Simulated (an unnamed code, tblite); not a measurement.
# The cluster Hg3S2: spin states and exact exchange, part 2 of 3

Aim: set other spin states of the cluster Hg3S2 against its singlet, on many levels of theory.

unnamed code, Gaussian basis; as each input shows. Earlier steps stand in the parts before.

## (14) Relaxing the quintet

Contents of in.yaml:

```yaml
crystal:
  periodic: [false, false, false]
  atoms:
    - {symbol: Hg, position_ang: [1.863327, -2.843615, -1.016402]}
    - {symbol: Hg, position_ang: [-2.269196, 3.430375, 1.242889]}
    - {symbol: Hg, position_ang: [-0.686100, 1.049812, 0.371299]}
    - {symbol: S, position_ang: [1.122753, -0.800906, 0.713176]}
    - {symbol: S, position_ang: [-0.030774, -0.835665, -1.310952]}
basis:
  gaussian: {orbitals: def2-SVP}
magnetization: {spin_polarized: true, initial_magnetization: 4}
hamiltonian: {xc: {name: B3LYP}, dispersion: d4}
scf: {lower_state_search: "off"}
output: {orbitals: {seedname: orbitals}}
relax: {f_tol: 0.02, max_steps: 100}
```

Command:

```bash
> dft run in.yaml --threads 4 --pin off --events-out ev --progress --plain --max-ram 4787MiB
```

What it wrote:

```text
Functional definition: B3LYP
  name "B3LYP"
  cite "Stephens, Devlin, Chabalowski & Frisch, J. Phys. Chem. 98, 11623 (1994) doi:10.1021/j100096a001"
  cite "Becke, Phys. Rev. A 38, 3098 (1988) doi:10.1103/PhysRevA.38.3098"
  cite "Lee, Yang & Parr, Phys. Rev. B 37, 785 (1988) doi:10.1103/PhysRevB.37.785"
  cite "Vosko, Wilk & Nusair, Can. J. Phys. 58, 1200 (1980) doi:10.1139/p80-159"
  parameter a0 = 0.2
  parameter ax = 0.72
  parameter ac = 0.81
  exchange = (1 - a0 - ax)*slater_x + ax*b88_x + a0*exact_x
  correlation = (1 - ac)*vwn_rpa_c + ac*lyp_c
these checks for a lower state are left out or cut short: stability, starts, cluster_reference, orbital_swaps, neighbouring_geometries, increment
1408 factors; integrals over basis functions are off by at most 3.0e-4 eV
mean field evaluation 1: about -34196.1572 eV, gradient 1.2e1 eV
mean field evaluation 2: about -34195.6562 eV, gradient 1.6e1 eV
mean field evaluation 4: about -34197.0591 eV, gradient 1.1e0 eV
mean field evaluation 8: about -34197.1814 eV, gradient 9.8e-2 eV
mean field evaluation 16: about -34197.1815 eV, gradient 7.4e-4 eV
mean field -34197.18149331 eV, -1256.7232401969 hartree, gradient 2.3e-6 eV, S^2 6.014777; 0 other end points of the search recorded, 0 dependent functions left out
the calculation of the forces begins
reference -34197.18177429 eV, -1256.7232505230 hartree; 48, 44 occupied and 84, 88 virtual orbitals, 1408 factors
relax step   1: F+E_penalty+E_count = -34197.63448716 eV  Δ(F+E_penalty+E_count) = +0.000e0 eV  max|allowed force component| = 2.217e0 eV/Å  Δτ_max = 0.0000 Å  (22 SCF iters, accepted)
these checks for a lower state are left out or cut short: stability, starts, cluster_reference, orbital_swaps, neighbouring_geometries, increment
1408 factors; integrals over basis functions are off by at most 2.9e-4 eV
mean field evaluation 32: about -34197.8170 eV, gradient 8.1e-3 eV
mean field -34197.81699127 eV, -1256.7465943164 hartree, gradient 1.8e-6 eV, S^2 6.015554; 0 other end points of the search recorded, 0 dependent functions left out
the calculation of the forces begins
reference -34197.81727883 eV, -1256.7466048841 hartree; 48, 44 occupied and 84, 88 virtual orbitals, 1408 factors
relax step   2: F+E_penalty+E_count = -34198.25126702 eV  Δ(F+E_penalty+E_count) = -6.168e-1 eV  max|allowed force component| = 6.367e-1 eV/Å  Δτ_max = 0.1970 Å  (27 SCF iters, accepted)
these checks for a lower state are left out or cut short: stability, starts, cluster_reference, orbital_swaps, neighbouring_geometries, increment
1408 factors; integrals over basis functions are off by at most 2.7e-4 eV
mean field -34197.99822869 eV, -1256.7532546685 hartree, gradient 1.4e-6 eV, S^2 6.014925; 0 other end points of the search recorded, 0 dependent functions left out
the calculation of the forces begins
reference -34197.99852278 eV, -1256.7532654763 hartree; 48, 44 occupied and 84, 88 virtual orbitals, 1408 factors
relax step   3: F+E_penalty+E_count = -34198.42285196 eV  Δ(F+E_penalty+E_count) = -1.716e-1 eV  max|allowed force component| = 3.366e-1 eV/Å  Δτ_max = 0.2000 Å  (27 SCF iters, accepted)
these checks for a lower state are left out or cut short: stability, starts, cluster_reference, orbital_swaps, neighbouring_geometries, increment
1408 factors; integrals over basis functions are off by at most 3.0e-4 eV
mean field -34198.06415312 eV, -1256.7556773467 hartree, gradient 1.1e-6 eV, S^2 6.014306; 0 other end points of the search recorded, 0 dependent functions left out
the calculation of the forces begins
reference -34198.06445319 eV, -1256.7556883739 hartree; 48, 44 occupied and 84, 88 virtual orbitals, 1408 factors
relax step   4: F+E_penalty+E_count = -34198.48939651 eV  Δ(F+E_penalty+E_count) = -6.654e-2 eV  max|allowed force component| = 8.366e-2 eV/Å  Δτ_max = 0.2000 Å  (28 SCF iters, accepted)
these checks for a lower state are left out or cut short: stability, starts, cluster_reference, orbital_swaps, neighbouring_geometries, increment
1408 factors; integrals over basis functions are off by at most 3.2e-4 eV
mean field -34198.07238176 eV, -1256.7559797437 hartree, gradient 5.1e-6 eV, S^2 6.014158; 0 other end points of the search recorded, 0 dependent functions left out
the calculation of the forces begins
reference -34198.07268308 eV, -1256.7559908169 hartree; 48, 44 occupied and 84, 88 virtual orbitals, 1408 factors
relax step   5: F+E_penalty+E_count = -34198.49543843 eV  Δ(F+E_penalty+E_count) = -6.042e-3 eV  max|allowed force component| = 5.067e-2 eV/Å  Δτ_max = 0.0525 Å  (25 SCF iters, accepted)
these checks for a lower state are left out or cut short: stability, starts, cluster_reference, orbital_swaps, neighbouring_geometries, increment
1408 factors; integrals over basis functions are off by at most 3.4e-4 eV
mean field evaluation 64: about -34198.0237 eV, gradient 6.4e-2 eV
mean field -34198.08320535 eV, -1256.7563775031 hartree, gradient 9.6e-6 eV, S^2 6.013777; 0 other end points of the search recorded, 0 dependent functions left out
the calculation of the forces begins
reference -34198.08350872 eV, -1256.7563886519 hartree; 48, 44 occupied and 84, 88 virtual orbitals, 1408 factors
relax step   6: F+E_penalty+E_count = -34198.50301921 eV  Δ(F+E_penalty+E_count) = -7.581e-3 eV  max|allowed force component| = 4.664e-2 eV/Å  Δτ_max = 0.1239 Å  (25 SCF iters, accepted)
these checks for a lower state are left out or cut short: stability, starts, cluster_reference, orbital_swaps, neighbouring_geometries, increment
1408 factors; integrals over basis functions are off by at most 3.2e-4 eV
mean field -34198.11301595 eV, -1256.7574730225 hartree, gradient 1.6e-6 eV, S^2 6.014277; 0 other end points of the search recorded, 0 dependent functions left out
the calculation of the forces begins
reference -34198.11332191 eV, -1256.7574842665 hartree; 48, 44 occupied and 84, 88 virtual orbitals, 1408 factors
relax step   7: F+E_penalty+E_count = -34198.52690558 eV  Δ(F+E_penalty+E_count) = -2.389e-2 eV  max|allowed force component| = 1.703e-1 eV/Å  Δτ_max = 0.1993 Å  (30 SCF iters, accepted)
these checks for a lower state are left out or cut short: stability, starts, cluster_reference, orbital_swaps, neighbouring_geometries, increment
1408 factors; integrals over basis functions are off by at most 3.0e-4 eV
mean field -34198.16059360 eV, -1256.7592214688 hartree, gradient 1.5e-6 eV, S^2 6.015407; 0 other end points of the search recorded, 0 dependent functions left out
the calculation of the forces begins
reference -34198.16090276 eV, -1256.7592328303 hartree; 48, 44 occupied and 84, 88 virtual orbitals, 1408 factors
relax step   8: F+E_penalty+E_count = -34198.56749810 eV  Δ(F+E_penalty+E_count) = -4.059e-2 eV  max|allowed force component| = 1.859e-1 eV/Å  Δτ_max = 0.2000 Å  (29 SCF iters, accepted)
these checks for a lower state are left out or cut short: stability, starts, cluster_reference, orbital_swaps, neighbouring_geometries, increment
1408 factors; integrals over basis functions are off by at most 3.2e-4 eV
mean field evaluation 96: about -34198.1952 eV, gradient 2.2e-6 eV
mean field -34198.19517751 eV, -1256.7604924041 hartree, gradient 2.2e-6 eV, S^2 6.015917; 0 other end points of the search recorded, 0 dependent functions left out
the calculation of the forces begins
reference -34198.19549106 eV, -1256.7605039271 hartree; 48, 44 occupied and 84, 88 virtual orbitals, 1408 factors
relax step   9: F+E_penalty+E_count = -34198.60555112 eV  Δ(F+E_penalty+E_count) = -3.805e-2 eV  max|allowed force component| = 1.867e-1 eV/Å  Δτ_max = 0.1974 Å  (28 SCF iters, accepted)
these checks for a lower state are left out or cut short: stability, starts, cluster_reference, orbital_swaps, neighbouring_geometries, increment
1408 factors; integrals over basis functions are off by at most 3.3e-4 eV
mean field -34198.22516052 eV, -1256.7615942597 hartree, gradient 2.2e-6 eV, S^2 6.016424; 0 other end points of the search recorded, 0 dependent functions left out
the calculation of the forces begins
reference -34198.22547515 eV, -1256.7616058221 hartree; 48, 44 occupied and 84, 88 virtual orbitals, 1408 factors
relax step  10: F+E_penalty+E_count = -34198.62809013 eV  Δ(F+E_penalty+E_count) = -2.254e-2 eV  max|allowed force component| = 1.045e-1 eV/Å  Δτ_max = 0.1203 Å  (28 SCF iters, accepted)
these checks for a lower state are left out or cut short: stability, starts, cluster_reference, orbital_swaps, neighbouring_geometries, increment
1408 factors; integrals over basis functions are off by at most 3.2e-4 eV
mean field -34198.23387585 eV, -1256.7619145422 hartree, gradient 9.6e-6 eV, S^2 6.016509; 0 other end points of the search recorded, 0 dependent functions left out
the calculation of the forces begins
reference -34198.23418767 eV, -1256.7619260013 hartree; 48, 44 occupied and 84, 88 virtual orbitals, 1408 factors
relax step  11: F+E_penalty+E_count = -34198.63317780 eV  Δ(F+E_penalty+E_count) = -5.088e-3 eV  max|allowed force component| = 2.678e-2 eV/Å  Δτ_max = 0.1344 Å  (26 SCF iters, accepted)
these checks for a lower state are left out or cut short: stability, starts, cluster_reference, orbital_swaps, neighbouring_geometries, increment
1408 factors; integrals over basis functions are off by at most 3.3e-4 eV
mean field -34198.23325033 eV, -1256.7618915548 hartree, gradient 8.5e-6 eV, S^2 6.016563; 0 other end points of the search recorded, 0 dependent functions left out
the calculation of the forces begins
reference -34198.23356276 eV, -1256.7619030361 hartree; 48, 44 occupied and 84, 88 virtual orbitals, 1408 factors
relax step  12: F+E_penalty+E_count = -34198.63459867 eV  Δ(F+E_penalty+E_count) = -1.421e-3 eV  max|allowed force component| = 8.209e-3 eV/Å  Δτ_max = 0.0400 Å  (26 SCF iters, accepted)
these checks for a lower state are left out or cut short: stability, starts, cluster_reference, orbital_swaps, neighbouring_geometries, increment
1408 factors; integrals over basis functions are off by at most 3.3e-4 eV
mean field -34198.23153290 eV, -1256.7618284404 hartree, gradient 8.2e-6 eV, S^2 6.016551; 0 other end points of the search recorded, 0 dependent functions left out
the calculation of the forces begins
reference -34198.23184596 eV, -1256.7618399449 hartree; 48, 44 occupied and 84, 88 virtual orbitals, 1408 factors
relax step  13: F+E_penalty+E_count = -34198.63466676 eV  Δ(F+E_penalty+E_count) = -6.809e-5 eV  max|allowed force component| = 7.163e-3 eV/Å  Δτ_max = 0.0356 Å  (26 SCF iters, accepted)
Total energy: -34198.63497981 eV, -1256.7766548406 hartree
Atom 0 at     2.119392    -3.444240    -1.444536 Å, force    -0.002445     0.001507    -0.001796 eV/Å
Atom 1 at    -2.991016     4.387147     1.492114 Å, force     0.005052    -0.007163    -0.002317 eV/Å
Atom 2 at    -0.614040     1.269670     0.741364 Å, force    -0.000332     0.001527     0.002194 eV/Å
Atom 3 at     1.185144    -0.795289     0.801120 Å, force    -0.005836     0.005467    -0.002110 eV/Å
Atom 4 at     0.300529    -1.417287    -1.590052 Å, force     0.003561    -0.001337     0.004030 eV/Å
Dipole moment:    -0.041142     0.064198     0.026145 e Å
Checks for a lower state left out: stability, starts, cluster_reference, orbital_swaps, neighbouring_geometries, increment
```

Wall time 49 s (4 threads of Arm Neoverse V2, shared host).

The steps of the relaxation:

```csv
step,energy from step 1 (eV),largest force component (eV/Å)
1,0.0000,2.2165
2,-0.6168,0.6367
3,-0.7884,0.3366
4,-0.8549,0.0837
5,-0.8610,0.0507
6,-0.8685,0.0466
7,-0.8924,0.1703
8,-0.9330,0.1859
9,-0.9711,0.1867
10,-0.9936,0.1045
11,-0.9987,0.0268
12,-1.0001,0.0082
13,-1.0002,0.0072
```

The force was under the threshold of 0.02 eV/Å already at step 12, but the program went on to step 13.


| bond | before (Å) | after (Å) | change (Å) |
| --- | --- | --- | --- |
| Hg3–S5 | 2.610 | 3.673 | +1.063 |
| Hg1–S4 | 2.777 | 3.596 | +0.819 |
| S4–S5 | 2.330 | 2.624 | +0.294 |
| Hg3–S4 | 2.610 | 2.739 | +0.129 |
| Hg1–S5 | 2.776 | 2.727 | -0.049 |

Contacts that opened: Hg1–S4 2.78 to 3.60 Å, Hg2–Hg3 2.99 to 3.99 Å, Hg3–S5 2.61 to 3.67 Å, S4–S5 2.33 to 2.62 Å.

## (15) Quintet, first pass, PBE-D4/def2-SVP

Contents of in.yaml:

```yaml
crystal:
  periodic: [false, false, false]
  atoms:
    - {symbol: Hg, position_ang: [2.119392, -3.444240, -1.444536]}
    - {symbol: Hg, position_ang: [-2.991016, 4.387147, 1.492114]}
    - {symbol: Hg, position_ang: [-0.614040, 1.269670, 0.741364]}
    - {symbol: S, position_ang: [1.185144, -0.795289, 0.801120]}
    - {symbol: S, position_ang: [0.300529, -1.417287, -1.590052]}
basis:
  gaussian: {orbitals: def2-SVP, initial_orbitals: start.molden}
magnetization: {spin_polarized: true, initial_magnetization: 4}
hamiltonian: {xc: pbe, dispersion: d4}
output: {orbitals: {seedname: orbitals}}
```

The command is unchanged.

What it wrote, shortened:

```text
Functional definition: PBE
  name "PBE"
  cite "Perdew, Burke & Ernzerhof, Phys. Rev. Lett. 77, 3865 (1996) doi:10.1103/PhysRevLett.77.3865"
  parent pbe
[...]
1349 factors; their error is unknown
[...]
mean field -34186.58703558 eV, -1256.3339010564 hartree, gradient 1.8e-5 eV, S^2 6.007816; 3 other end points of the search recorded, 0 dependent functions left out
reference -34186.58708626 eV, -1256.3339029190 hartree; 48, 44 occupied and 84, 88 virtual orbitals, 1349 factors
Total energy: -34186.82789966 eV, -1256.3427526483 hartree
```

Wall time 6 s (4 threads of Arm Neoverse V2, shared host).

HOMO -4.42 eV, LUMO -4.75 eV (over both spins; with the spin held, an empty level of the minority spin lies below the top filled one); ⟨S²⟩ 6.008 (pure: 6.00).

## (16) Quintet, GFN1-xTB

Tight binding, by tblite at 300 K electronic temperature and without a spin-polarisation term:

```python
tblite.interface.Calculator('GFN1-xTB', numbers, positions, charge=0, uhf=4).singlepoint()
```

Energy -270.1680 eV.

## (17) Quintet, GFN2-xTB

Tight binding, by tblite at 300 K electronic temperature and without a spin-polarisation term:

```python
tblite.interface.Calculator('GFN2-xTB', numbers, positions, charge=0, uhf=4).singlepoint()
```

Energy -242.2784 eV.

## (18) Quintet, PBE0-D4/def2-TZVP

Edit in.yaml of step 15 so:

```diff
@@ -9,5 +9,6 @@
 basis:
-  gaussian: {orbitals: def2-SVP, initial_orbitals: start.molden}
+  gaussian: {orbitals: def2-TZVP, initial_orbitals: start.molden}
 magnetization: {spin_polarized: true, initial_magnetization: 4}
-hamiltonian: {xc: pbe, dispersion: d4}
+hamiltonian: {xc: pbe0, dispersion: d4}
+scf: {omitted_lower_state_checks: [starts]}
 output: {orbitals: {seedname: orbitals}}
```

Same command.

What it wrote, shortened:

```text
Functional definition: PBE0
  name "PBE0"
  cite "Adamo & Barone, J. Chem. Phys. 110, 6158 (1999) doi:10.1063/1.478522"
  cite "Perdew, Burke & Ernzerhof, Phys. Rev. Lett. 77, 3865 (1996) doi:10.1103/PhysRevLett.77.3865"
  parent pbe
[...]
1548 factors; integrals over basis functions are off by at most 8.8e-4 eV
[...]
mean field -34192.39636694 eV, -1256.5473900463 hartree, gradient 2.2e-5 eV, S^2 6.030207; 0 other end points of the search recorded, 0 dependent functions left out
reference -34192.39641040 eV, -1256.5473916435 hartree; 48, 44 occupied and 155, 159 virtual orbitals, 1548 factors
Total energy: -34192.60726691 eV, -1256.5551404773 hartree
Checks for a lower state left out: starts
```

Run time: 11 s. Hardware: 4 threads of Arm Neoverse V2, shared host; peak memory 0.76 GiB.

HOMO -5.85 eV, LUMO -4.14 eV (over both spins); ⟨S²⟩ 6.030 (pure: 6.00).

## (19) Quintet, PBE-D4/def2-TZVP

Edit in.yaml of step 18 so:

```diff
@@ -11,3 +11,3 @@
 magnetization: {spin_polarized: true, initial_magnetization: 4}
-hamiltonian: {xc: pbe0, dispersion: d4}
+hamiltonian: {xc: pbe, dispersion: d4}
 scf: {omitted_lower_state_checks: [starts]}
```

Same command.

What it wrote, shortened:

```text
Functional definition: PBE
  name "PBE"
  cite "Perdew, Burke & Ernzerhof, Phys. Rev. Lett. 77, 3865 (1996) doi:10.1103/PhysRevLett.77.3865"
  parent pbe
[...]
1692 factors; their error is unknown
[...]
mean field -34194.46809386 eV, -1256.6235246066 hartree, gradient 7.2e-5 eV, S^2 6.010648; 0 other end points of the search recorded, 0 dependent functions left out
reference -34194.46815429 eV, -1256.6235268270 hartree; 48, 44 occupied and 155, 159 virtual orbitals, 1692 factors
Total energy: -34194.70896769 eV, -1256.6323765564 hartree
Checks for a lower state left out: starts
```

It took 4.7 s on 4 threads of Arm Neoverse V2, shared host.

Report: HOMO -4.59 eV, LUMO -4.88 eV (over both spins; with the spin held, an empty level of the minority spin lies below the top filled one); ⟨S²⟩ 6.011 (pure: 6.00).

## (20) Quintet, r2SCAN-D4/def2-TZVP

Edit in.yaml of step 19 so:

```diff
@@ -11,3 +11,3 @@
 magnetization: {spin_polarized: true, initial_magnetization: 4}
-hamiltonian: {xc: pbe, dispersion: d4}
+hamiltonian: {xc: r2scan, dispersion: d4}
 scf: {omitted_lower_state_checks: [starts]}
```

Launched as before.

What it wrote:

```text
Functional definition: r2SCAN
  name "r2SCAN"
  cite "Furness, Kaplan, Ning, Perdew & Sun, J. Phys. Chem. Lett. 11, 8208 (2020) doi:10.1021/acs.jpclett.0c02405"
  cite "Furness, Kaplan, Ning, Perdew & Sun, J. Phys. Chem. Lett. 11, 9248 (2020) doi:10.1021/acs.jpclett.0c03077"
  parent r2scan
  parameter k0 = 0.174
  parameter k1 = 0.065
  parameter a1 = 4.9479
  exchange = r2scan_x(k0 = k0, k1 = k1, a1 = a1)
  correlation = r2scan_c
these checks for a lower state are left out or cut short: starts
1692 factors; their error is unknown
mean field evaluation 1: about -34204.4979 eV, gradient 6.9e0 eV
mean field evaluation 2: about -34204.5761 eV, gradient 1.4e-1 eV
mean field evaluation 4: about -34204.5474 eV, gradient 5.4e-4 eV
mean field -34204.54738115 eV, -1256.9939315825 hartree, gradient 1.9e-5 eV, S^2 6.029015; 0 other end points of the search recorded, 0 dependent functions left out
reference -34204.54740782 eV, -1256.9939325625 hartree; 48, 44 occupied and 155, 159 virtual orbitals, 1692 factors
Total energy: -34204.59979752 eV, -1256.9958578483 hartree
Checks for a lower state left out: starts
```

Wall time 15 s (4 threads of Arm Neoverse V2, shared host).

From the report: HOMO -4.95 eV, LUMO -4.82 eV (over both spins); ⟨S²⟩ 6.029 (pure: 6.00).

## (21) Quintet, B97M-V/def2-TZVP

Edit in.yaml of step 20 so:

```diff
@@ -11,3 +11,3 @@
 magnetization: {spin_polarized: true, initial_magnetization: 4}
-hamiltonian: {xc: r2scan, dispersion: d4}
+hamiltonian: {xc: {name: B97M-V}}
 scf: {omitted_lower_state_checks: [starts]}
```

The command is unchanged.

What it wrote, shortened:

```text
Functional definition: B97M-V
  name "B97M-V"
  cite "Mardirossian & Head-Gordon, J. Chem. Phys. 142, 074111 (2015) doi:10.1063/1.4907719"
  cite "Becke, J. Chem. Phys. 107, 8554 (1997) doi:10.1063/1.475007"
  cite "Vydrov & Van Voorhis, J. Chem. Phys. 133, 244103 (2010) doi:10.1063/1.3521275"
  # Of w^i u^j: cxij and so on, Table III.
[...]
  gx(w, u) = cx00 + cx01*u + cx02*u^2 + (cx10 + cx11*u)*w
[...]
      + integral(e_c_pw_mod_opposite_spin*gos(b97_w_opposite, b97_u_opposite)) + vv10(b, c)
[...]
1692 factors; their error is unknown
[...]
mean field -34193.91944418 eV, -1256.6033621027 hartree, gradient 2.5e-5 eV, S^2 6.015745; 0 other end points of the search recorded, 0 dependent functions left out
reference -34193.91953032 eV, -1256.6033652681 hartree; 48, 44 occupied and 155, 159 virtual orbitals, 1692 factors
Total energy: -34193.91953032 eV, -1256.6033652681 hartree
Checks for a lower state left out: starts
```

Run time: 22 s. Hardware: 4 threads of Arm Neoverse V2, shared host; peak memory 0.67 GiB.

Report: HOMO -4.83 eV, LUMO -4.85 eV (over both spins; with the spin held, an empty level of the minority spin lies below the top filled one); ⟨S²⟩ 6.016 (pure: 6.00).

## (22) Quintet, LDA/def2-TZVP

Edit in.yaml of step 21 so:

```diff
@@ -11,3 +11,3 @@
 magnetization: {spin_polarized: true, initial_magnetization: 4}
-hamiltonian: {xc: {name: B97M-V}}
+hamiltonian: {xc: lda}
 scf: {omitted_lower_state_checks: [starts]}
```

Same command.

What it wrote, shortened:

```text
Functional definition: SPW92
  name "SPW92"
  cite "Dirac, Proc. Camb. Phil. Soc. 26, 376 (1930) doi:10.1017/S0305004100016108"
  cite "Slater, Phys. Rev. 81, 385 (1951) doi:10.1103/PhysRev.81.385"
  cite "Perdew & Wang, Phys. Rev. B 45, 13244 (1992) doi:10.1103/PhysRevB.45.13244"
[...]
1692 factors; their error is unknown
[...]
mean field -34108.16328810 eV, -1253.4518814943 hartree, gradient 6.0e-5 eV, S^2 6.007073; 0 other end points of the search recorded, 0 dependent functions left out
reference -34108.16334244 eV, -1253.4518834911 hartree; 48, 44 occupied and 155, 159 virtual orbitals, 1692 factors
Total energy: -34108.16334244 eV, -1253.4518834911 hartree
Checks for a lower state left out: starts
```

Run time: 2.3 s. Hardware: 4 threads of Arm Neoverse V2, shared host.

Report: HOMO -4.73 eV, LUMO -5.24 eV (over both spins; with the spin held, an empty level of the minority spin lies below the top filled one); ⟨S²⟩ 6.007 (pure: 6.00).

[end of part 2 of 3]
